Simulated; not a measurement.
**Ta2AlN3: one candidate of a structure search**

Aim: relax a trial structure of Ta2AlN3 and see where it ends.

Method: DFT PBE, scalar-relativistic, plane waves, PAW.

**1. The structure to begin with**

Symmetry: P-6m2, No. 187, hexagonal system. The conventional cell has a = 3.152 Å, b = 3.152 Å, c = 9.296 Å, α = 90.00°, β = 90.00°, γ = 120.00°. Ta (site symmetry 3m) is surrounded by 6 N at 2.39 Å. Al (site symmetry -6m2) has 6 N at 2.39 Å as nearest neighbours. Around N (site symmetry -6m2) lie 6 Ta at 2.39 Å. N (site symmetry 3m) has 3 Ta at 2.39 Å and 3 Al at 2.39 Å as nearest neighbours.

Coordinates:

```
Ta Al N
1.0
     3.15210    0.00000    0.00000
    -1.57605    2.72980    0.00000
     0.00000    0.00000    9.29623
Ta Al N
2 1 3
Cartesian
  0.0000 0.0000 1.5494
  0.0000 0.0000 7.7469
  0.0000 0.0000 4.6481
  1.5761 0.9099 0.0000
  1.5761 0.9099 3.0987
  1.5761 0.9099 6.1975
```

The start is an ordering of an alloy on its end members' structure types: elements ordered on the sites of the TaN type, Ta/Al on Ta (P-6m2, No. 187).

**2. Probe: one point on a coarse mesh**

File input.yaml:

```yaml
crystal:
  lattice:
    - [3.15210174, 0.0, 0.0]
    - [-1.57605087, 2.72980019, 0.0]
    - [0.0, 0.0, 9.29622986]
  atoms:
    - { symbol: Ta, position: [0.0, 0.0, 0.16666667] }
    - { symbol: Ta, position: [0.0, 0.0, 0.83333333] }
    - { symbol: Al, position: [0.0, 0.0, 0.5] }
    - { symbol: "N", position: [0.66666667, 0.33333333, 0.0] }
    - { symbol: "N", position: [0.66666667, 0.33333333, 0.33333333] }
    - { symbol: "N", position: [0.66666667, 0.33333333, 0.66666667] }
basis:
  ecutwfc: 420
kpoints:
  mp_grid: { grid: [6, 6, 2] }
hamiltonian:
  xc: pbe
scf:
  occupations: { method: gaussian, width: 0.1 }
  lower_state_search: "off"
output:
  forces: true
  stress: true
  eigenvalues: true
```

The run is started by

```bash
dft run input.yaml --threads 1 --pin off --max-ram 2560MiB --backend cpu --events-out ev --progress --plain --runs-dir out
```

Standard output, shortened:

```text
Warning: RAYON_NUM_THREADS=1 ignored (pool sized by the plan → 1); use --threads N
[...]
Pseudopotentials: kind: paw
Pseudopotential: Ta, paw, valence charge 13, recommended cutoff 420 eV (normal), Ta.paw
Pseudopotential: Al, paw, valence charge 3, recommended cutoff 420 eV (normal), Al.paw
Pseudopotential: N, paw, valence charge 5, recommended cutoff 420 eV (normal), N.paw
Functional definition: PBE
[...]
Crystal: 6 atoms, lattice volume = 79.990 Å³
Basis set: ecut = 420 eV, 1543 PW (Γ), exchange–correlation on 48×48×128 points (8 copies of the dense FFT grid, shifted against one another)
Bands: 28, of which v1, the nominal top of the filled ones, is band 22 counted from 1 (21 counted from 0)
Symmetry: 12 space group operations
[...]
Free energy (F): -21556.509031 eV
[...]
E sigma→0 (E₀):  -21556.505939 eV
Entropy (-TS):   -0.006185 eV (-1.031 meV/atom)
Fermi energy:    12.644176 eV
[...]
--- Forces (eV/Å), atoms counted from 1 ---
  atom   1  Ta     0.00000000     0.00000000     0.55014929
  atom   2  Ta    -0.00000000     0.00000000    -0.55014929
  atom   3  Al    -0.00000000     0.00000000     0.00000000
  atom   4  N      0.00000000     0.00000000     0.00000000
  atom   5  N      0.00000000     0.00000000    -0.23829039
  atom   6  N      0.00000000     0.00000000     0.23829039
[...]
--- Stress (GPa, compression-positive) ---
      -35.780253      -0.000000       0.000000
       -0.000000     -35.780253       0.000000
        0.000000       0.000000     -53.490074
  P = ⅓ Tr σ = -41.6835 GPa (-416.835 kbar)
--- Band table (eV; the first three rows and the last of 14) ---
[... band rows left out ...]
[...]
```

It took 1.3 s on 1 thread of Intel Xeon 6975P-C (Granite Rapids), shared host; peak memory 0.35 GiB.

Read-out: pressure -41.7 GPa, largest force 0.55 eV/Å, gap on this mesh none (metal). A guess like this is first relaxed loosely on the coarse mesh.

**3. Spin check on a coarse mesh**

input.yaml, as its differences from that of step 2:

```diff
@@ -6,4 +6,4 @@
   atoms:
-    - { symbol: Ta, position: [0.0, 0.0, 0.16666667] }
-    - { symbol: Ta, position: [0.0, 0.0, 0.83333333] }
+    - { symbol: Ta, position: [0.0, 0.0, 0.16666667], spin: 1.0 }
+    - { symbol: Ta, position: [0.0, 0.0, 0.83333333], spin: 1.0 }
     - { symbol: Al, position: [0.0, 0.0, 0.5] }
@@ -25 +25,4 @@
   eigenvalues: true
+  populations: true
+magnetization:
+  spin_polarized: true
```

The run is started by

```bash
dft run input.yaml --threads 1 --pin off --max-ram 2560MiB --backend cpu --events-out ev --progress --plain --runs-dir out
```

Standard output, shortened:

```text
[...]
SCF converged after 15 iterations
Magnetization: 0.0000 μB (22.0000 up, 22.0000 down)
Absolute magnetization: 0.0000 μB (∫|ρ↑−ρ↓|, with the PAW one-centre terms)
Spin contamination: 0.0000 ħ² per cell (⟨S²⟩ above its minimum at these occupations)
[...]
        0.000000       0.000000     -53.490093
  P = ⅓ Tr σ = -41.6836 GPa (-416.836 kbar)
--- Band table (eV; the first three rows and the last of 28) ---
[...]
--- Löwdin populations: 6 sites ---
  site symbol       q [e]    m [muB]
     0     Ta     12.1005     0.0000
     1     Ta     12.1005     0.0000
     2     Al      2.2302    -0.0000
     3      N      5.7473     0.0000
     4      N      5.7689     0.0000
     5      N      5.7689     0.0000
  spilling = 0.006446 (of n_electrons = 44.000000)
```

It took 5 s on 1 thread of Intel Xeon 6975P-C (Granite Rapids), shared host; peak memory 0.38 GiB.

By site:

```csv
atom,Löwdin electrons
Ta1,12.10
Ta2,12.10
Al3,2.23
N4,5.75
N5,5.77
N6,5.77
```

The Löwdin counts miss 0.28 of the 44 electrons, which the atomic orbitals do not span, so they are no charges.

The same cell is solved with trial moments on Ta. The largest site moment that stays is 0.00 μB and the cell's total 0.00 μB. The workflow keeps spin only above 0.25 μB on a site, so the next run goes without spin.

[end of part 1 of 3]
